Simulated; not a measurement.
# TiAl: one atom moved over a plane, part 2 of 2

This session takes TiAl and sets out to map the energy of atom 1 (Ti) over a plane.

DFT PBEsol, scalar-relativistic, plane waves, PAW. Earlier steps stand in the parts before.

## 11. Point p = -0.100, q = -0.200

File input.yaml:

```yaml
crystal:
  lattice:
    - [2.8478212847, 0.0, 0.0]
    - [-1.4239106423, 2.466285578, 0.0]
    - [0.0, 0.0, 4.6199447394]
  atoms:
    - { symbol: Ti, position: [-0.0756613679, -0.0810936097, 0.0] }
    - { symbol: Al, position: [0.3333333333, 0.6666666667, 0.5] }
basis:
  ecutwfc: 420
kpoints:
  mp_grid: { grid: [24, 24, 14] }
hamiltonian:
  xc: pbesol
scf:
  occupations: { method: gaussian, width: 0.15 }
output:
  forces: true
  stress: true
  eigenvalues: true
  write_density: true
  write_potential: true
  elf: true
  volumetric_format: npy
```

On the command line:

```sh
> dft run input.yaml --threads 2 --pin off --max-ram 5120MiB --backend cpu --events-out ev --progress --plain --runs-dir out
```

The program printed:

```text
Warning: RAYON_NUM_THREADS=2 ignored (pool sized by the plan → 2); use --threads N
Engine: dft, x86_64-unknown-linux-gnu
Pseudopotentials: kind: paw
Pseudopotential: Ti, paw, valence charge 12, recommended cutoff 420 eV (normal), Ti.paw
Pseudopotential: Al, paw, valence charge 3, recommended cutoff 420 eV (normal), Al.paw
Functional definition: PBEsol
  exchange = pbesol_x
  correlation = pbesol_c
Crystal: 2 atoms, lattice volume = 32.448 Å³
Basis set: ecut = 420 eV, 627 PW (Γ), exchange–correlation on 40×40×64 points (8 copies of the dense FFT grid, shifted against one another)
Bands: 12, of which v1, the nominal top of the filled ones, is band 8 counted from 1 (7 counted from 0)
Symmetry: 2 space group operations
Space group: Pm (ITA 6), of the structure as read, at distance tolerance 3.2e-5 Å
k-points: 2320 of 8064 (time reversal used)
Non-local potential: Ti, projectors of the file, l = 0: 3, l = 1: 2, l = 2: 3, l = 3: 1
Non-local potential: Al, projectors of the file, l = 0: 2, l = 1: 2, l = 2: 1
PAW form: soft (Blöchl's): semilocal exchange-correlation on the pseudo side does not see the compensation charge
PAW frozen core: Ti, regenerated for the run's functional, and the local potential with it (the file was generated under x = pbe(κ = 0.804, μ = 0.2195149727645171), c = pbe(β = 0.06672455060314922))
PAW frozen core: Al, regenerated for the run's functional, and the local potential with it (the file was generated under x = pbe(κ = 0.804, μ = 0.2195149727645171), c = pbe(β = 0.06672455060314922))
PAW one-centre angular grid: Ti, 590 points (default); XC on 64 Gauss nodes
PAW one-centre angular grid: Al, 110 points (default); XC on 64 Gauss nodes
Initial density: superposition of atomic densities (neutral atoms: chi_scale 0, normalization atom), corrected by the library's trained network
Initial wavefunctions: pseudopotential atomic-orbital guess
Functional: x = pbesol(κ = 0.804, μ = 0.12345679012345678), c = pbesol(β = 0.046)
SCF iter   1: F=—  HF=-2998.921326 eV  |F-HF|=—  |Δ(HF+E_count)|=         —  Δρ=9.93e-3  dr2=4.71e-2  ethr=1.77e-3  ⟨swp⟩=5.0  Hψ=140009  notcnv=0
preconditioner: auto → none  [metal: Δε(μ)=0.001 eV  Ē_g=5.256 eV  σ=0.150 eV  W_gap=0.00  n_scr=2 (ndim 8)  ℏωp=17.2 eV  f_vac=0.000  D(μ)=2.51/eV (n_scr^D=34)  sad-step TF]
SCF iter   2: F=—  HF=-2998.916079 eV  |F-HF|=—  |Δ(HF+E_count)|=   5.25e-3  Δρ=6.25e-3  dr2=2.27e-2  ethr=3.14e-4  ⟨swp⟩=1.0  Hψ=46400  notcnv=0
SCF iter   3: F=—  HF=-2998.912337 eV  |F-HF|=—  |Δ(HF+E_count)|=   3.74e-3  Δρ=1.19e-3  dr2=1.02e-3  ethr=1.51e-4  ⟨swp⟩=1.9  Hψ=31345  notcnv=0
SCF iter   4: F=—  HF=-2998.912077 eV  |F-HF|=—  |Δ(HF+E_count)|=   2.60e-4  Δρ=3.00e-4  dr2=1.45e-5  ethr=6.82e-6  ⟨swp⟩=2.3  Hψ=37584  notcnv=0
SCF iter   5: F=—  HF=-2998.912044 eV  |F-HF|=—  |Δ(HF+E_count)|=   3.30e-5  Δρ=4.07e-5  dr2=4.28e-7  ethr=9.67e-8  ⟨swp⟩=2.7  Hψ=44830  notcnv=0
SCF iter   6: F=-2998.912044 eV  HF=-2998.912044 eV  |F-HF|=5.51e-9  |Δ(HF+E_count)|=   5.87e-8  Δρ=6.22e-6  dr2=8.53e-9  ethr=6.67e-10  ⟨swp⟩=8.1  Hψ=161485  notcnv=0
SCF 1 converged in 6 iterations: F = -2998.912044 eV  dr2 = 8.53e-9
SCF converged after 6 iterations
Free energy (F): -2998.912044 eV
Harris-Foulkes:  -2998.912044 eV  (|F-HF|=5.51e-9)
Internal energy: -2998.883315 eV  (E = F + TS)
E sigma→0 (E₀):  -2998.897680 eV
Entropy (-TS):   -0.028729 eV (-14.364 meV/atom)
Fermi energy:    10.692028 eV
--- Per-component energies (eV) ---
  E_band       = -164.579265
  E_kinetic    = 296.354875
  E_local      = -1142.866872  (includes V_loc(G=0)·N_el)
  E_nonlocal   = 20.102385
  E_hartree    = 493.794068
  E_xc         = -136.636762
  E_vxc        = -151.347850  (∫ρ·V_xc dr)
  E_paw        = -1477.503893  (= ΣΔE_a)
  E_vpaw       = -174.407130  (= ΣTr[D̂ρ^β])
  E_aug_tail   = 0.000112  (compensation charges beyond the density's cutoff)
  E_ewald      = -1052.285753
  E_core_change = 0.158523  (= ΣΔE_core)
  E_smearing   = -0.028729  (= −TS)
  E_closure    = -0.000000  (closes the sum)
  Σ components = -2998.912044   (vs F -2998.912044, Δ=0.00e0)
--- Forces (eV/Å), atoms counted from 1 ---
  atom   1  Ti     0.30893164     0.33297571     0.00000000
  atom   2  Al    -0.30896635    -0.33300355    -0.00000000
  max |Σ_I F_I| component: 3.47e-5 eV/Å
--- Stress (GPa, compression-positive) ---
        3.370622       1.401579       0.000000
        1.401579      -3.285533      -0.000000
        0.000000      -0.000000       1.281667
  P = ⅓ Tr σ = 0.4556 GPa (4.556 kbar)
--- Band table (eV; the first three rows and the last of 2320) ---
  k-point 0: bands = ["-45.4976", "-21.9395", "-21.4995", "-21.4839", "1.6650", "8.3908", "8.9068", "11.9942", "12.0201", "13.4900", "13.5848", "14.7759"]
  k-point 1: bands = ["-45.4976", "-21.9398", "-21.4995", "-21.4839", "1.6985", "8.0357", "9.1893", "11.9951", "12.0210", "13.4860", "13.5801", "14.8889"]
  k-point 2: bands = ["-45.4976", "-21.9406", "-21.4995", "-21.4839", "1.7965", "7.4717", "9.5472", "11.9975", "12.0235", "13.4750", "13.5673", "15.2135"]
  k-point 2319: bands = ["-45.3917", "-22.1167", "-21.8383", "-21.6357", "6.9687", "8.2781", "8.8505", "11.2374", "11.6476", "12.6353", "13.7896", "14.7862"]
```

Run time: 24 s. Hardware: 2 threads of Intel Xeon 6975P-C (Granite Rapids), shared host; peak memory 1.3 GiB.

Density in a lattice plane of the grid's cell (edges 2.85 and 4.62 Å, at 0.667 of the third edge), which holds Al.

Ten even steps from ' ' (0.06 e/Å³) to '@' (3.14 e/Å³):
```
..              ..--**##**==
..              ....------::
                    ......  
                            
                            
                            
                            
                            
                            
                            
                            
                            
                            
                            
                            
                            
                    ......  
..              ....------::
..              ..--**##**==
::..            ..==##@@%%++
```
Columns run along the first of these edges and rows up along the second, over one cell in 14 and 20 even steps from the bottom left corner. Atoms in the plane (fractional): Al at (0.33, 0.50).

ELF in the same plane.

Values, 12 rows by 8 columns:
```
0.20 0.21 0.54 0.48 0.19 0.26 0.47 0.44
0.11 0.38 0.69 0.67 0.34 0.12 0.11 0.10
0.35 0.65 0.81 0.81 0.66 0.38 0.21 0.20
0.58 0.66 0.64 0.62 0.65 0.62 0.52 0.50
0.60 0.27 0.02 0.01 0.16 0.56 0.63 0.60
0.58 0.11 0.18 0.22 0.06 0.47 0.65 0.63
0.60 0.27 0.02 0.01 0.16 0.56 0.63 0.60
0.58 0.66 0.64 0.62 0.65 0.62 0.52 0.50
0.35 0.65 0.81 0.81 0.66 0.38 0.21 0.20
0.11 0.38 0.69 0.67 0.34 0.12 0.11 0.10
0.20 0.21 0.54 0.48 0.19 0.26 0.47 0.44
0.36 0.20 0.49 0.42 0.19 0.43 0.64 0.62
```
Columns run along the first of these edges and rows up along the second, over one cell in 8 and 12 even steps from the bottom left corner. Atoms in the plane (fractional): Al at (0.33, 0.50).

Both are smooth fields of the valence electrons: close to the nuclei they are not physical.

Maxima of ELF outside the ion cores: 0.83 beside Al, off the lines to its neighbours, 1.2 Å from Al; 0.54 between the atoms, 1.6 Å from Ti.

## 12. p = -0.100, q = 0.000

Changes to input.yaml since step 11:

```diff
@@ -6,3 +6,3 @@
   atoms:
-    - { symbol: Ti, position: [-0.0756613679, -0.0810936097, 0.0] }
+    - { symbol: Ti, position: [-0.035114563, 0.0, 0.0] }
     - { symbol: Al, position: [0.3333333333, 0.6666666667, 0.5] }
@@ -20,5 +20 @@
   eigenvalues: true
-  write_density: true
-  write_potential: true
-  elf: true
-  volumetric_format: npy
```

On the command line:

```sh
> dft run input.yaml --threads 2 --pin off --max-ram 5120MiB --backend cpu --events-out ev --progress --plain --runs-dir out
```

The program printed, shortened:

```text
[...]
SCF converged after 6 iterations
Free energy (F): -2998.951858 eV
[...]
E sigma→0 (E₀):  -2998.937233 eV
Entropy (-TS):   -0.029251 eV (-14.626 meV/atom)
Fermi energy:    10.694525 eV
[...]
--- Forces (eV/Å), atoms counted from 1 ---
  atom   1  Ti     0.21017301     0.02636553     0.00000000
  atom   2  Al    -0.21019247    -0.02637088     0.00000000
[...]
--- Stress (GPa, compression-positive) ---
        0.035638       1.642355      -0.000000
        1.642355       0.130062       0.000000
       -0.000000       0.000000       0.167730
  P = ⅓ Tr σ = 0.1111 GPa (1.111 kbar)
--- Band table (eV; the first three rows and the last of 2320) ---
  k-point 0: bands = ["-45.5025", "-21.9435", "-21.4990", "-21.4918", "1.6658", "8.3878", "8.9047", "11.9991", "12.0105", "13.5153", "13.5593", "14.7942"]
[...]
```

Run time: 18 s. Hardware: 2 threads of Intel Xeon 6975P-C (Granite Rapids), shared host; peak memory 1.4 GiB.

## 13. At p = -0.100, q = 0.200

Changes to input.yaml since step 12:

```diff
@@ -6,3 +6,3 @@
   atoms:
-    - { symbol: Ti, position: [-0.035114563, 0.0, 0.0] }
+    - { symbol: Ti, position: [0.0054322418, 0.0810936097, 0.0] }
     - { symbol: Al, position: [0.3333333333, 0.6666666667, 0.5] }
```

On the command line:

```sh
> dft run input.yaml --threads 2 --pin off --max-ram 5120MiB --backend cpu --events-out ev --progress --plain --runs-dir out
```

The program printed, shortened:

```text
[...]
SCF converged after 6 iterations
Free energy (F): -2998.908590 eV
[...]
E sigma→0 (E₀):  -2998.894222 eV
Entropy (-TS):   -0.028736 eV (-14.368 meV/atom)
Fermi energy:    10.692049 eV
[...]
--- Forces (eV/Å), atoms counted from 1 ---
  atom   1  Ti     0.10142059    -0.48775939    -0.00000000
  atom   2  Al    -0.10142624     0.48781065     0.00000000
[...]
--- Stress (GPa, compression-positive) ---
       -3.016795       1.785017      -0.000000
        1.785017       3.073848       0.000000
       -0.000000       0.000000       1.389913
  P = ⅓ Tr σ = 0.4823 GPa (4.823 kbar)
--- Band table (eV; the first three rows and the last of 2320) ---
  k-point 0: bands = ["-45.4971", "-21.9390", "-21.4991", "-21.4835", "1.6651", "8.3910", "8.9069", "11.9952", "12.0196", "13.4923", "13.5838", "14.7740"]
[...]
```

It took 18 s on 2 threads of Intel Xeon 6975P-C (Granite Rapids), shared host; peak memory 1.4 GiB.

## 14. Point p = 0.000, q = -0.100

Changes to input.yaml since step 13:

```diff
@@ -6,3 +6,3 @@
   atoms:
-    - { symbol: Ti, position: [0.0054322418, 0.0810936097, 0.0] }
+    - { symbol: Ti, position: [-0.0202734024, -0.0405468048, 0.0] }
     - { symbol: Al, position: [0.3333333333, 0.6666666667, 0.5] }
```

On the command line:

```sh
> dft run input.yaml --threads 2 --pin off --max-ram 5120MiB --backend cpu --events-out ev --progress --plain --runs-dir out
```

The program printed, shortened:

```text
Warning: RAYON_NUM_THREADS=2 ignored (pool sized by the plan → 2); use --threads N
[...]
[... 4 set-up lines as earlier in the session ...]
[...]
Crystal: 2 atoms, lattice volume = 32.448 Å³
Basis set: ecut = 420 eV, 627 PW (Γ), exchange–correlation on 40×40×64 points (8 copies of the dense FFT grid, shifted against one another)
Bands: 12, of which v1, the nominal top of the filled ones, is band 8 counted from 1 (7 counted from 0)
Symmetry: 4 space group operations
Space group: Amm2 (ITA 38), of the structure as read, at distance tolerance 3.2e-5 Å
k-points: 1256 of 8064 (time reversal used)
[...]
SCF iter   1: F=—  HF=-2998.961166 eV  |F-HF|=—  |Δ(HF+E_count)|=         —  Δρ=9.53e-3  dr2=4.15e-2  ethr=1.77e-3  ⟨swp⟩=5.0  Hψ=75812  notcnv=0
[...]
SCF iter   6: F=-2998.952737 eV  HF=-2998.952737 eV  |F-HF|=4.61e-9  |Δ(HF+E_count)|=   4.93e-8  Δρ=4.95e-6  dr2=7.34e-9  ethr=6.67e-10  ⟨swp⟩=5.3  Hψ=63257  notcnv=0
[...]
SCF converged after 6 iterations
Free energy (F): -2998.952737 eV
[...]
E sigma→0 (E₀):  -2998.938113 eV
Entropy (-TS):   -0.029249 eV (-14.625 meV/atom)
Fermi energy:    10.694518 eV
[...]
--- Forces (eV/Å), atoms counted from 1 ---
  atom   1  Ti     0.00000000     0.18388248     0.00000000
  atom   2  Al    -0.00000000    -0.18390008    -0.00000000
[...]
--- Stress (GPa, compression-positive) ---
        1.775523      -0.000000       0.000000
       -0.000000      -1.602717      -0.000000
        0.000000      -0.000000       0.140112
  P = ⅓ Tr σ = 0.1043 GPa (1.043 kbar)
--- Band table (eV; the first three rows and the last of 1256) ---
  k-point 0: bands = ["-45.5026", "-21.9436", "-21.4991", "-21.4919", "1.6658", "8.3877", "8.9046", "11.9986", "12.0109", "13.5143", "13.5600", "14.7947"]
[...]
```

It took 9.9 s on 2 threads of Intel Xeon 6975P-C (Granite Rapids), shared host; peak memory 0.89 GiB.

## 15. Point p = 0.000, q = 0.100

Changes to input.yaml since step 14:

```diff
@@ -6,3 +6,3 @@
   atoms:
-    - { symbol: Ti, position: [-0.0202734024, -0.0405468048, 0.0] }
+    - { symbol: Ti, position: [0.0202734024, 0.0405468048, 0.0] }
     - { symbol: Al, position: [0.3333333333, 0.6666666667, 0.5] }
```

On the command line:

```sh
> dft run input.yaml --threads 2 --pin off --max-ram 5120MiB --backend cpu --events-out ev --progress --plain --runs-dir out
```

The program printed, shortened:

```text
Warning: RAYON_NUM_THREADS=2 ignored (pool sized by the plan → 2); use --threads N
[...]
[... 4 set-up lines as earlier in the session ...]
[...]
Crystal: 2 atoms, lattice volume = 32.448 Å³
Basis set: ecut = 420 eV, 627 PW (Γ), exchange–correlation on 40×40×64 points (8 copies of the dense FFT grid, shifted against one another)
Bands: 12, of which v1, the nominal top of the filled ones, is band 8 counted from 1 (7 counted from 0)
[... 2 set-up lines as earlier in the session ...]
k-points: 1256 of 8064 (time reversal used)
[...]
SCF iter   1: F=—  HF=-2998.959401 eV  |F-HF|=—  |Δ(HF+E_count)|=         —  Δρ=9.52e-3  dr2=4.15e-2  ethr=1.77e-3  ⟨swp⟩=5.0  Hψ=75831  notcnv=0
[...]
SCF iter   6: F=-2998.950979 eV  HF=-2998.950979 eV  |F-HF|=4.69e-9  |Δ(HF+E_count)|=   4.86e-8  Δρ=5.01e-6  dr2=7.44e-9  ethr=6.67e-10  ⟨swp⟩=5.3  Hψ=63320  notcnv=0
[...]
SCF converged after 6 iterations
Free energy (F): -2998.950979 eV
[...]
E sigma→0 (E₀):  -2998.936353 eV
Entropy (-TS):   -0.029253 eV (-14.626 meV/atom)
Fermi energy:    10.694533 eV
[...]
--- Forces (eV/Å), atoms counted from 1 ---
  atom   1  Ti    -0.00000000    -0.23646320    -0.00000000
  atom   2  Al     0.00000000     0.23648572     0.00000000
[...]
--- Stress (GPa, compression-positive) ---
       -1.516297       0.000000       0.000000
        0.000000       1.674897       0.000000
        0.000000       0.000000       0.195350
  P = ⅓ Tr σ = 0.1180 GPa (1.180 kbar)
--- Band table (eV; the first three rows and the last of 1256) ---
  k-point 0: bands = ["-45.5023", "-21.9434", "-21.4989", "-21.4917", "1.6658", "8.3879", "8.9047", "11.9997", "12.0101", "13.5165", "13.5585", "14.7938"]
[...]
```

Run time: 10 s. Hardware: 2 threads of Intel Xeon 6975P-C (Granite Rapids), shared host; peak memory 0.88 GiB.

## 16. p = -0.100, q = -0.100

Changes to input.yaml since step 15:

```diff
@@ -6,3 +6,3 @@
   atoms:
-    - { symbol: Ti, position: [0.0202734024, 0.0405468048, 0.0] }
+    - { symbol: Ti, position: [-0.0553879654, -0.0405468048, 0.0] }
     - { symbol: Al, position: [0.3333333333, 0.6666666667, 0.5] }
```

On the command line:

```sh
> dft run input.yaml --threads 2 --pin off --max-ram 5120MiB --backend cpu --events-out ev --progress --plain --runs-dir out
```

The program printed, shortened:

```text
[...]
SCF converged after 6 iterations
Free energy (F): -2998.939629 eV
[...]
E sigma→0 (E₀):  -2998.925069 eV
Entropy (-TS):   -0.029120 eV (-14.560 meV/atom)
Fermi energy:    10.693900 eV
[...]
--- Forces (eV/Å), atoms counted from 1 ---
  atom   1  Ti     0.26127830     0.20877800     0.00000000
  atom   2  Al    -0.26130736    -0.20879728    -0.00000000
[...]
--- Stress (GPa, compression-positive) ---
        1.695661       1.536240       0.000000
        1.536240      -1.566168      -0.000000
        0.000000      -0.000000       0.517057
  P = ⅓ Tr σ = 0.2155 GPa (2.155 kbar)
--- Band table (eV; the first three rows and the last of 2320) ---
  k-point 0: bands = ["-45.5009", "-21.9422", "-21.4993", "-21.4892", "1.6656", "8.3887", "8.9052", "11.9982", "12.0129", "13.5084", "13.5671", "14.7884"]
[...]
```

It took 18 s on 2 threads of Intel Xeon 6975P-C (Granite Rapids), shared host; peak memory 1.4 GiB.

## 17. At p = -0.100, q = 0.100

Changes to input.yaml since step 16:

```diff
@@ -6,3 +6,3 @@
   atoms:
-    - { symbol: Ti, position: [-0.0553879654, -0.0405468048, 0.0] }
+    - { symbol: Ti, position: [-0.0148411606, 0.0405468048, 0.0] }
     - { symbol: Al, position: [0.3333333333, 0.6666666667, 0.5] }
```

On the command line:

```sh
> dft run input.yaml --threads 2 --pin off --max-ram 5120MiB --backend cpu --events-out ev --progress --plain --runs-dir out
```

The program printed, shortened:

```text
[...]
SCF converged after 6 iterations
Free energy (F): -2998.943130 eV
[...]
E sigma→0 (E₀):  -2998.928573 eV
Entropy (-TS):   -0.029113 eV (-14.557 meV/atom)
Fermi energy:    10.693872 eV
[...]
--- Forces (eV/Å), atoms counted from 1 ---
  atom   1  Ti     0.15659472    -0.20909019    -0.00000000
  atom   2  Al    -0.15660596     0.20911037     0.00000000
[...]
--- Stress (GPa, compression-positive) ---
       -1.550236       1.723861      -0.000000
        1.723861       1.708045       0.000000
       -0.000000       0.000000       0.407143
  P = ⅓ Tr σ = 0.1883 GPa (1.883 kbar)
--- Band table (eV; the first three rows and the last of 2320) ---
  k-point 0: bands = ["-45.5014", "-21.9427", "-21.4997", "-21.4896", "1.6656", "8.3884", "8.9052", "11.9967", "12.0139", "13.5051", "13.5690", "14.7903"]
[...]
```

Wall time 18 s (2 threads of Intel Xeon 6975P-C (Granite Rapids), shared host); peak memory 1.4 GiB.

## 18. All points together

Energy above the undisturbed cell in eV/cell; points alike by symmetry are filled in, and a dash was not computed:

| p \ q | -0.200 | -0.100 | 0.000 | 0.100 | 0.200 |
| --- | --- | --- | --- | --- | --- |
| -0.200 | 0.096 | 0.062 | 0.042 | 0.043 | 0.069 |
| -0.100 | 0.050 | 0.023 | 0.011 | 0.019 | 0.054 |
| 0.000 | 0.035 | 0.010 | 0.000 | 0.011 | 0.049 |
| 0.100 | 0.050 | 0.023 | 0.011 | 0.019 | 0.054 |
| 0.200 | 0.096 | 0.062 | 0.042 | 0.043 | 0.069 |

Pressure in GPa:

| p \ q | -0.200 | -0.100 | 0.000 | 0.100 | 0.200 |
| --- | --- | --- | --- | --- | --- |
| -0.200 | 0.8 | 0.5 | 0.4 | 0.4 | 0.6 |
| -0.100 | 0.5 | 0.2 | 0.1 | 0.2 | 0.5 |
| 0.000 | 0.3 | 0.1 | 0.0 | 0.1 | 0.4 |
| 0.100 | 0.5 | 0.2 | 0.1 | 0.2 | 0.5 |
| 0.200 | 0.8 | 0.5 | 0.4 | 0.4 | 0.6 |

## 19. What came out

What follows sums up all 2 parts.

| quantity | value |
| --- | --- |
| highest point | 0.096 eV/cell at (p, q) = (-0.200, -0.200) |
| lowest point away from the origin | 0.010 eV/cell at (0.000, -0.100) |

In words: The undisturbed cell is the lowest computed point. Read as harmonic, the points at ±0.100 Å give force constants of 2.11 eV/Å² along p and 2.11 eV/Å² along q, so the site is nearly isotropic in this plane.
